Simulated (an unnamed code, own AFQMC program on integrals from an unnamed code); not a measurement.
# AlGaH₂ (triplet): AFQMC on the coupled-cluster ladder at scale of all distances = 1.489, cc-pVDZ, part 2 of 2

unnamed code, Gaussian basis, and an in-house AFQMC program on its integrals; all values are calculated; cc-pVDZ, frozen cores. Earlier steps stand in the parts before.

## (12) CCSD(T) on UHF

Contents of in.yaml:

```yaml
crystal:
  periodic: [false, false, false]
  atoms:
    - {symbol: Al, position_ang: [0.000000, 0.000000, 2.708487]}
    - {symbol: Ga, position_ang: [0.000000, 0.000000, -0.989896]}
    - {symbol: H, position_ang: [0.000000, 2.095401, -2.014328]}
    - {symbol: H, position_ang: [0.000000, -2.095401, -2.014328]}
basis:
  gaussian: {orbitals: cc-pVDZ}
magnetization: {spin_polarized: true, initial_magnetization: 2}
correlation: {method: ccsd_t, electrons: outside_noble_gas, hamiltonian_folder: ham}
```

Launch:

```sh
$ dft run in.yaml --threads 1 --pin off --events-out ev --progress --plain --max-ram 1382MiB
```

The log of the run, cut to the lines that bear on the results:

```text
Functional definition: HF
  name "HF"
  cite "Fock, Z. Phys. 61, 126 (1930) doi:10.1007/BF01340294"
  parent pbe
[...]
590 factors; integrals over basis functions are off by at most 9.1e-4 eV
[...]
mean field -58942.90292137 eV, -2166.1117294257 hartree, gradient 1.5e-6 eV, S^2 2.314453; 27 other end points of the search recorded, 0 dependent functions left out
determinant -58942.90292137 eV, -2166.1117294257 hartree, with singles and doubles -58946.43022357 eV, -2166.2413553907 hartree
determinant -58942.83903152 eV, -2166.1093815172 hartree, with singles and doubles -58946.35623087 eV, -2166.2386362091 hartree
determinant -58942.74511169 eV, -2166.1059300268 hartree, with singles and doubles -58946.25369522 eV, -2166.2348680936 hartree
determinant -58941.72884792 eV, -2166.0685830223 hartree, with singles and doubles -58944.63437727 eV, -2166.1753592565 hartree
[...]
determinant -58940.83735082 eV, -2166.0358211080 hartree, with singles and doubles -58944.00803993 eV, -2166.1523417838 hartree
determinant -58942.90292137 eV, -2166.1117294257 hartree, with singles and doubles -58946.43666149 eV, -2166.2415919800 hartree
determinant -58942.83903152 eV, -2166.1093815172 hartree, with singles and doubles -58946.36353233 eV, -2166.2389045328 hartree
determinant -58942.74511169 eV, -2166.1059300268 hartree, with singles and doubles -58946.25619325 eV, -2166.2349598946 hartree
19 core orbitals not correlated: weight in the atoms' cores, before any rotation towards them, 1.000 or more for the frozen orbitals, at most 0.000 for the correlated occupied ones
reference -58942.90292137 eV, -2166.1117294257 hartree; 5, 3 occupied and 31, 33 virtual orbitals, 590 factors
second order -2.19526581 eV of doubles, -0.00000000 eV of singles
cycle   1  -3.53374252 eV  change   -2.4e-6 eV  update   2.5e-6
perturbative correction -0.10578768 eV, -0.0038876257 hartree
Total energy: -58946.54245157 eV, -2166.2454796937 hartree
```

Wall time 39 s (1 thread of Arm Neoverse N1, shared host).

From the report: ⟨S²⟩ of the determinant 2.314 (pure triplet: 2.00); correlation -3.6395 eV; T1 0.061; largest double amplitude 0.09.

This run also writes the integrals to the folder ham.

## (13) CCSDT(Q) on UHF

Changes to in.yaml since step 12:

```diff
@@ -10,2 +10,2 @@
 magnetization: {spin_polarized: true, initial_magnetization: 2}
-correlation: {method: ccsd_t, electrons: outside_noble_gas, hamiltonian_folder: ham}
+correlation: {method: ccsdt_q, electrons: outside_noble_gas}
```

The command is unchanged.

The log of the run, cut to the lines that bear on the results:

```text
Functional definition: HF
  name "HF"
  cite "Fock, Z. Phys. 61, 126 (1930) doi:10.1007/BF01340294"
  parent pbe
[...]
1049 factors; integrals over basis functions are off by at most 2.3e-7 eV
[...]
mean field -58942.90294580 eV, -2166.1117303236 hartree, gradient 1.7e-6 eV, S^2 2.314454; 27 other end points of the search recorded, 0 dependent functions left out
determinant -58942.90294580 eV, -2166.1117303236 hartree, with singles and doubles -58946.43026539 eV, -2166.2413569274 hartree
determinant -58942.83905674 eV, -2166.1093824439 hartree, with singles and doubles -58946.35627420 eV, -2166.2386378014 hartree
determinant -58942.74513862 eV, -2166.1059310165 hartree, with singles and doubles -58946.25373846 eV, -2166.2348696826 hartree
determinant -58941.72891384 eV, -2166.0685854448 hartree, with singles and doubles -58944.63443817 eV, -2166.1753614947 hartree
[...]
determinant -58942.90294580 eV, -2166.1117303236 hartree, with singles and doubles -58946.43670304 eV, -2166.2415935068 hartree
determinant -58942.83905674 eV, -2166.1093824439 hartree, with singles and doubles -58946.36357493 eV, -2166.2389060985 hartree
determinant -58942.74513862 eV, -2166.1059310165 hartree, with singles and doubles -58946.25623628 eV, -2166.2349614757 hartree
19 core orbitals not correlated: weight in the atoms' cores, before any rotation towards them, 1.000 or more for the frozen orbitals, at most 0.000 for the correlated occupied ones
reference -58942.90294580 eV, -2166.1117303236 hartree; 5, 3 occupied and 31, 33 virtual orbitals, 1049 factors
second order -2.19530454 eV of doubles, -0.00000000 eV of singles
cycle   1  -2.84674072 eV  change   -6.5e-1 eV  update   1.1e-1
[...]
cycle  28  -3.70772503 eV  change   -5.1e-7 eV  update   3.6e-7
perturbative correction -0.00719330 eV, -0.0002643491 hartree
Total energy: -58946.61786414 eV, -2166.2482510544 hartree
```

It took 81 s on 1 thread of Arm Neoverse N1, shared host.

From the report: ⟨S²⟩ of the determinant 2.314 (pure triplet: 2.00); correlation -3.7149 eV; T1 0.068; largest double amplitude 0.11.

## (14) Phaseless AFQMC, CISD trial on UHF

It reads the integrals that the CCSD(T) run on this determinant wrote.

Launch:

```sh
$ afqmc ham --method phaseless --trial cisd --walkers 60 --populations 1 --least-time 40 --time-step 0.005 --steps-per-block 50 --equilibration-blocks 40 --max-blocks 300 --target-error 0.00068 --factor-cut 1e-05 --start spin_pure --seed 2300 --release-times 0.24,0.51,0.99,1.62,2.4 --release-step 0.03 --release-every 4 --taylor-order 6
```

The log of the run:

```text
orbitals 36  electrons 5 3  factors 248 of 590
reference energy -2166.11172943 Eh
CCSD correlation -0.12986277 Eh in 16 cycles, weight of the determinant in the CISD state 0.7826
energy of the start -2166.233466 Eh
 block  time / (1/Eh)  mean weight  energy / Eh
     1     0.250  1.0006  -2166.233985
     2     0.500  0.9988  -2166.235320
     3     0.750  0.9990  -2166.236450
     4     1.000  1.0006  -2166.237905
     5     1.250  1.0009  -2166.239971
     6     1.500  0.9983  -2166.242291
     7     1.750  1.0002  -2166.242111
     8     2.000  1.0009  -2166.243041
     9     2.250  0.9999  -2166.244568
    10     2.500  0.9989  -2166.244916
    11     2.750  0.9999  -2166.245511
    16     4.000  0.9990  -2166.246205
    21     5.250  0.9999  -2166.247001
    26     6.500  1.0005  -2166.244564
    31     7.750  1.0003  -2166.249286
    36     9.000  1.0002  -2166.248155
    41    10.250  1.0005  -2166.247744
    46    11.500  0.9996  -2166.245550
    51    12.750  1.0004  -2166.249020
    56    14.000  1.0017  -2166.242260
    61    15.250  0.9996  -2166.247303
    66    16.500  0.9996  -2166.246080
    71    17.750  1.0018  -2166.243390
    76    19.000  0.9994  -2166.246336
    81    20.250  1.0002  -2166.248431
    86    21.500  0.9999  -2166.244655
    91    22.750  1.0019  -2166.247304
    96    24.000  0.9995  -2166.246423
   101    25.250  0.9963  -2166.252794
   106    26.500  1.0006  -2166.249707
   111    27.750  1.0023  -2166.245513
   116    29.000  1.0002  -2166.246136
   121    30.250  0.9995  -2166.251272
   126    31.500  1.0002  -2166.248617
   131    32.750  1.0005  -2166.244161
   136    34.000  0.9981  -2166.245971
   141    35.250  0.9999  -2166.246370
   146    36.500  1.0003  -2166.248506
   151    37.750  0.9988  -2166.247396
   156    39.000  0.9992  -2166.245125
   161    40.250  1.0009  -2166.244293
   166    41.500  1.0018  -2166.244226
   171    42.750  1.0009  -2166.243833
   176    44.000  1.0003  -2166.244939
   181    45.250  0.9998  -2166.243750
   186    46.500  1.0002  -2166.249101
   191    47.750  1.0039  -2166.244530
   196    49.000  1.0014  -2166.243071
blocks merged  error / Eh  count
     1  0.000185  160
     2  0.000236  80
     4  0.000288  40
     8  0.000331  20
    16  0.000365  10
released: time / (1/Eh)  energy / Eh  error  mean overlap
  0.24  -2166.246768  0.000449  0.9920
  0.51  -2166.246842  0.000452  0.9877
  0.99  -2166.247688  0.000496  0.9744
  1.62  -2166.246809  0.000444  1.0128
  2.40  -2166.247318  0.000611  1.0112
energy -2166.246570 +/- 0.000331 Eh
```

Energy -58946.5721 ± 0.0090 eV. Caveats: constraint bias not in the error.

## (15) Phaseless AFQMC, single-determinant trial on UHF

It reads the integrals that the CCSD(T) run on this determinant wrote.

Launch:

```sh
$ afqmc ham --method phaseless --trial hf --walkers 120 --populations 1 --least-time 40 --time-step 0.005 --steps-per-block 20 --equilibration-blocks 160 --max-blocks 600 --target-error 0.00204 --factor-cut 1e-05 --start spin_pure --seed 4859 --taylor-order 6
```

The log of the run:

```text
orbitals 36  electrons 5 3  factors 248 of 590
reference energy -2166.11172943 Eh
CCSD correlation -0.12986277 Eh in 16 cycles, weight of the determinant in the CISD state 0.7826
energy of the start -2166.116748 Eh
 block  time / (1/Eh)  mean weight  energy / Eh
     1     0.100  0.9999  -2166.128458
     2     0.200  1.0006  -2166.140083
     3     0.300  1.0005  -2166.148755
     4     0.400  1.0007  -2166.157512
     5     0.500  1.0002  -2166.163553
     6     0.600  1.0002  -2166.173311
     7     0.700  1.0009  -2166.179555
     8     0.800  1.0005  -2166.184729
     9     0.900  1.0001  -2166.187307
    10     1.000  1.0001  -2166.193363
    15     1.500  1.0010  -2166.211661
    29     2.900  0.9998  -2166.229328
    43     4.300  0.9996  -2166.237210
    57     5.700  1.0004  -2166.247400
    71     7.100  0.9988  -2166.246526
    85     8.500  0.9988  -2166.245855
    99     9.900  1.0023  -2166.242037
   113    11.300  1.0012  -2166.230652
   127    12.700  1.0011  -2166.245461
   141    14.100  0.9998  -2166.256239
   155    15.500  0.9994  -2166.232673
   169    16.900  0.9993  -2166.238029
   183    18.300  1.0011  -2166.244026
   197    19.700  1.0017  -2166.239574
   211    21.100  1.0006  -2166.241661
   225    22.500  0.9995  -2166.252410
   239    23.900  1.0017  -2166.271433
   253    25.300  1.0008  -2166.264723
   267    26.700  1.0015  -2166.238356
   281    28.100  1.0007  -2166.236930
   295    29.500  1.0007  -2166.228749
   309    30.900  1.0001  -2166.233808
   323    32.300  0.9990  -2166.232410
   337    33.700  1.0006  -2166.236320
   351    35.100  0.9997  -2166.231833
   365    36.500  1.0000  -2166.242334
   379    37.900  1.0000  -2166.256643
   393    39.300  1.0003  -2166.252860
   407    40.700  1.0010  -2166.252906
   421    42.100  0.9989  -2166.246832
   435    43.500  1.0004  -2166.238479
   449    44.900  1.0004  -2166.252282
   463    46.300  0.9993  -2166.240118
   477    47.700  0.9998  -2166.253951
   491    49.100  0.9995  -2166.248022
   505    50.500  0.9994  -2166.225864
   519    51.900  0.9994  -2166.243615
   533    53.300  0.9995  -2166.232145
   547    54.700  0.9996  -2166.234277
blocks merged  error / Eh  count
     1  0.000643  400
     2  0.000844  200
     4  0.001137  100
     8  0.001497  50
    16  0.002032  25
    32  0.002680  12
energy -2166.243464 +/- 0.002032 Eh
```

Energy -58946.4876 ± 0.0553 eV. The run doesn't count as converged. Caveats: constraint bias not in the error; error not settled. The error still grows with block length (0.0407 to 0.0729 eV), so the bar may be too small.

## (16) All levels side by side

On the ROHF determinant, counted from CCSDT(Q) (a yardstick, not exact):

| level | energy (eV) | from CCSDT(Q) (kcal/mol) | statistical error (kcal/mol) |
| --- | --- | --- | --- |
| HF | -58942.1315 | +103.45 |  |
| MP2 | -58945.1454 | +33.95 |  |
| CCSD | -58946.4025 | +4.96 |  |
| CCSD(T) | -58946.5483 | +1.59 |  |
| CCSDT(Q) | -58946.6174 | 0.00 |  |
| Phaseless AFQMC, CISD trial, step 0.005, 60 walkers | -58946.5442 | +1.69 | 0.28 |
| Phaseless AFQMC, single-determinant trial, step 0.005, 120 walkers | -58946.2544 | +8.37 | 0.94 |

On the UHF determinant, counted from CCSDT(Q) (a yardstick, not exact):

| level | energy (eV) | from CCSDT(Q) (kcal/mol) | statistical error (kcal/mol) |
| --- | --- | --- | --- |
| HF | -58942.9029 | +85.67 |  |
| MP2 | -58945.0982 | +35.04 |  |
| CCSD | -58946.4367 | +4.18 |  |
| CCSD(T) | -58946.5425 | +1.74 |  |
| CCSDT(Q) | -58946.6179 | 0.00 |  |
| Phaseless AFQMC, CISD trial, step 0.005, 60 walkers | -58946.5721 | +1.05 | 0.21 |

The functionals' totals stand on their own zeros and serve differences with other points: PBE -58989.276 eV; r2SCAN -58999.515 eV; PBE0 -58990.686 eV; B3LYP -59003.084 eV; wB97M-V -58997.062 eV; B2PLYP -58986.047 eV.

## (17) Results

This closing draws on all 2 parts.

| quantity | value |
| --- | --- |
| CCSD(T) on ROHF from CCSDT(Q) | +1.59 kcal/mol |
| Phaseless AFQMC, CISD trial on ROHF from CCSDT(Q) | +1.69 ± 0.28 kcal/mol |
| Phaseless AFQMC, single-determinant trial on ROHF from CCSDT(Q) | +8.37 ± 0.94 kcal/mol |
| CCSD(T) on UHF from CCSDT(Q) | +1.74 kcal/mol |
| Phaseless AFQMC, CISD trial on UHF from CCSDT(Q) | +1.05 ± 0.21 kcal/mol |

What this shows: On ROHF the phaseless walk with the CISD trial lies +1.69 kcal/mol from CCSDT(Q), 6 times its error bar. A single-determinant trial moves the result by +6.68 kcal/mol. On UHF the phaseless walk with the CISD trial lies +1.05 kcal/mol from CCSDT(Q), 5 times its error bar. Error bars are statistical and leave out the constraint, the time step and what remains of the start.
